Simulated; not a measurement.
# TiC: how the settings move a single-point run

Aim: see which settings change the result for TiC, by how much, and at what cost.

Method: reference: DFT, PBE, PAW with the program's default frozen-core files, fully relativistic files with spin-orbit coupling.

## (1) Starting point

It takes space group Fm-3m (No. 225, cubic). The conventional cell has a = 4.328 Å, b = 4.328 Å, c = 4.328 Å, α = 90.00°, β = 90.00°, γ = 90.00°. Ti (site symmetry m-3m) is surrounded by 6 C at 2.16 Å. C (site symmetry m-3m) is surrounded by 6 Ti at 2.16 Å.

As a file:

```
CELL_PARAMETERS angstrom
0.00000 2.16400 2.16400
2.16400 0.00000 2.16400
2.16400 2.16400 0.00000
ATOMIC_POSITIONS crystal
Ti 0.00000 0.00000 0.00000
C 0.50000 0.50000 0.50000
```

## (2) The reference run

input.yaml reads:

```yaml
crystal:
  lattice:
    - [0.0, 2.164, 2.164]
    - [2.164, 0.0, 2.164]
    - [2.164, 2.164, 0.0]
  atoms:
    - { symbol: Ti, position: [0.0, 0.0, 0.0] }
    - { symbol: C, position: [0.5, 0.5, 0.5] }
kpoints:
  mp_grid: { grid: [16, 16, 16] }
  band_path:
    path:
      - [0.0, 0.0, 0.0]
      - [0.5, 0.0, 0.5]
      - [0.625, 0.25, 0.625]
      - [0.375, 0.375, 0.75]
      - [0.0, 0.0, 0.0]
      - [0.5, 0.5, 0.5]
      - [0.5, 0.25, 0.75]
      - [0.5, 0.0, 0.5]
    npoints: 5
scf:
  occupations: { method: fermi_dirac, width: 0.03 }
hamiltonian:
  xc: pbe
  pseudopotentials: { kind: paw_fr }
output:
  forces: true
  stress: true
  eigenvalues: true
  efg: { contact_densities: true }
magnetization:
  noncollinear: true
  spin_orbit: true
```

The run is started by

```console
$ dft run input.yaml --threads 1 --pin off --max-ram 2048MiB --backend cpu --events-out ev --progress --plain --runs-dir out
```

Excerpt of the output:

```text
[...]
Basis set: ecut = 420 eV, 411 PW (Γ), exchange–correlation on 48×48×48 points (8 copies of the dense FFT grid, shifted against one another)
[...]
Magnetic group: BNS 225.117 (UNI 1619), of the structure as read, at distance tolerance 2.7e-5 Å
k-points: 145 of 4096
[...]
SCF iter   1: F=—  HF=-2753.367064 eV  |F-HF|=—  |Δ(HF+E_count)|=         —  Δρ=1.42e-1  dr2=5.42e0  dr2_m=0.00e0 (ungated)  ethr=3.10e-3  |M|=0.00e0 ∫|m|=0.00e0 μB  |m|>n=0.0e0 m-floor=0.0e0 τ_xc=0.0e0  β_m=0.30  ⟨swp⟩=5.8  Hψ=8416  notcnv=0
preconditioner: auto → none  [insulator: Δε(μ)=0.093 eV  Ē_g=9.059 eV  σ=0.030 eV  W_gap=0.50  n_scr=8 (ndim 8)  ℏωp=23.3 eV  f_vac=0.000  D(μ)=0.22/eV (n_scr^D=0)  ε∞_Penn≈7.6]
SCF iter   2: F=—  HF=-2752.449825 eV  |F-HF|=—  |Δ(HF+E_count)|=   9.17e-1  Δρ=6.18e-2  dr2=7.16e-1  dr2_m=0.00e0 (ungated)  ethr=3.10e-3  |M|=0.00e0 ∫|m|=0.00e0 μB  |m|>n=0.0e0 m-floor=0.0e0 τ_xc=0.0e0  β_m=0.26  ⟨swp⟩=2.6  Hψ=3880  notcnv=0  defer=358
[...]
SCF iter   8: F=—  HF=-2752.341990 eV  |F-HF|=—  |Δ(HF+E_count)|=   1.12e-6  Δρ=6.09e-5  dr2=9.96e-7  dr2_m=0.00e0 (ungated)  ethr=3.82e-8  |M|=0.00e0 ∫|m|=0.00e0 μB  |m|>n=0.0e0 m-floor=0.0e0 τ_xc=0.0e0  β_m=0.87  ⟨swp⟩=1.9  Hψ=1780  notcnv=0  defer=352
SCF iter   9: F=-2752.341990 eV  HF=-2752.341990 eV  |F-HF|=3.93e-8  |Δ(HF+E_count)|=   2.00e-7  Δρ=1.35e-5  dr2=4.98e-8  dr2_m=0.00e0 (ungated)  ethr=6.25e-10  |M|=0.00e0 ∫|m|=0.00e0 μB  |m|>n=0.0e0 m-floor=0.0e0 τ_xc=0.0e0  ⟨swp⟩=7.5  Hψ=7639  notcnv=0
[...]
SCF converged after 9 iterations
Magnetization: |M| = 0.0000 μB,  M = (+0.0000, +0.0000, +0.0000) μB
[...]
Free energy (F): -2752.341990 eV
[...]
E sigma→0 (E₀):  -2752.341316 eV
[...]
Fermi energy:    14.727274 eV
[...]
  P = ⅓ Tr σ = 0.8594 GPa (8.594 kbar)
[...]
```

Run time: 6.9 s. Hardware: 1 thread of AMD EPYC 9R45 (Zen 5), shared host; peak memory 0.6 GiB.

## (3) Changed: eigensolver.kind davidson

input.yaml, as its differences from that of step 2:

```diff
@@ -23,2 +23,3 @@
   occupations: { method: fermi_dirac, width: 0.03 }
+  eigensolver: { kind: davidson }
 hamiltonian:
@@ -31,2 +32,6 @@
   efg: { contact_densities: true }
+  write_density: true
+  write_potential: true
+  elf: true
+  volumetric_format: npy
 magnetization:
```

The run is started by

```console
$ dft run input.yaml --threads 1 --pin off --max-ram 2048MiB --backend cpu --events-out ev --progress --plain --runs-dir out
```

Output, shortened:

```text
[...]
Pseudopotentials: kind: paw_fr
Pseudopotential: Ti, paw_fr, valence charge 12, recommended cutoff 420 eV (normal)#standard-fr
Pseudopotential: C, paw_fr, valence charge 4, recommended cutoff 420 eV (normal)#standard-fr
Functional definition: PBE
[...]
non-collinear run that drives no moment, with spin-orbit: no starting moment large enough to seed its density (crystal.atoms[].spin), no starting occupations that ask for one, no magnetisation constraint and no magnetic field, so the semilocal B_xc is pinned to zero
Crystal: 2 atoms, lattice volume = 20.268 Å³
Basis set: ecut = 420 eV, 411 PW (Γ), exchange–correlation on 48×48×48 points (8 copies of the dense FFT grid, shifted against one another)
Bands: 24, of which v1, the nominal top of the filled ones, is band 16 counted from 1 (15 counted from 0)
Symmetry: 48 space group operations + 48 with time reversal
Magnetic group: BNS 225.117 (UNI 1619), of the structure as read, at distance tolerance 2.7e-5 Å
k-points: 145 of 4096
Projection manifold: j_resolved (fully-relativistic pseudo-atomic orbitals)
[...]
SCF iter   1: F=—  HF=-2753.356436 eV  |F-HF|=—  |Δ(HF+E_count)|=         —  Δρ=1.43e-1  dr2=5.42e0  dr2_m=0.00e0 (ungated)  ethr=1.00e-1  |M|=0.00e0 ∫|m|=0.00e0 μB  |m|>n=0.0e0 m-floor=0.0e0 τ_xc=0.0e0  β_m=0.30  ⟨swp⟩=3.0  Hψ=12070  notcnv=0
[...]
the search or the solves at the SCF's close seem to have found levels that the self-consistency loop had missed (the run counts 2). By its estimate they hold under 1e-12 electrons; where the run keeps them, the occupations were computed again with them
[...]
NSCF: frozen V_eff on 36 k-points
SCF converged after 10 iterations
Magnetization: |M| = 0.0000 μB,  M = (+0.0000, +0.0000, +0.0000) μB
Absolute magnetization: 0.0000 μB (∫|m|)
  site 0: m = (+0.0000, +0.0000, +0.0000) μB, |m| = 0.0000 μB  (R = 0.89 Å)
  site 1: m = (+0.0000, +0.0000, +0.0000) μB, |m| = 0.0000 μB  (R = 0.89 Å)
Free energy (F): -2752.341990 eV
[...]
E sigma→0 (E₀):  -2752.341316 eV
Entropy (-TS):   -0.001346 eV (-0.673 meV/atom)
Fermi energy:    14.727258 eV
[...]
--- Forces (eV/Å), atoms counted from 1 ---
  atom   1  Ti    -0.00000000     0.00000000    -0.00000000
  atom   2  C      0.00000000    -0.00000000    -0.00000000
[...]
--- Stress (GPa, compression-positive) ---
        0.861249       0.000000       0.000000
       -0.000000       0.861249      -0.000000
       -0.000000       0.000000       0.861249
  P = ⅓ Tr σ = 0.8612 GPa (8.612 kbar)
--- PAW observables at the nuclei: V_zz in 10²¹ V/m², potentials from the cell's mean, atoms counted from 1 ---
  atom   1  Ti V_zz =    -0.000000   η = 0.0000   by run symmetry: forbidden
            electrostatic potential = -2533.152532 V   contact ρ = 56801.152178 e/Å³
  atom   2  C  V_zz =    -0.000000   η = 0.0000   by run symmetry: forbidden
            electrostatic potential = -422.288307 V   contact ρ = 869.919493 e/Å³
--- Band table (eV; the first three rows and the last of 145) ---
[... band rows left out ...]
[...]
```

Wall time 10 s (1 thread of AMD EPYC 9R45 (Zen 5), shared host); peak memory 0.55 GiB.

The changed solver doesn't alter the result here (within 0.5 meV/atom).

## (4) All runs together

```
                         run     ending  energy change  pressure (GPa)  gap (eV)  force (eV/Å)  cycles   time
                   reference  converged              0             0.9      0.00          0.00       9  6.9 s
1: eigensolver.kind davidson  converged   0.0 meV/atom             0.9      0.00          0.00      10   10 s
```

Times don't compare one to one where runs were asked for different outputs or read a saved state (see the inputs); cycles may leave out searches for a lower state.

Residual by cycle in the longest SCF loop of each run; runs are numbered as in the table. The quantity is the density residual dr2, in eV.

```
cycle  reference   run 1
    1       5.42    5.42
    2      0.716    1.08
    3     0.0405   0.125
    4     0.0152   0.123
    5    0.00208  0.0632
    6     6.1e-6  0.0139
    7     6.6e-6  9.9e-6
    8     1.0e-6  1.0e-5
    9     5.0e-8  1.7e-7
   10          -  6.1e-8
```

The changed solver doesn't alter the result here (within 0.5 meV/atom).
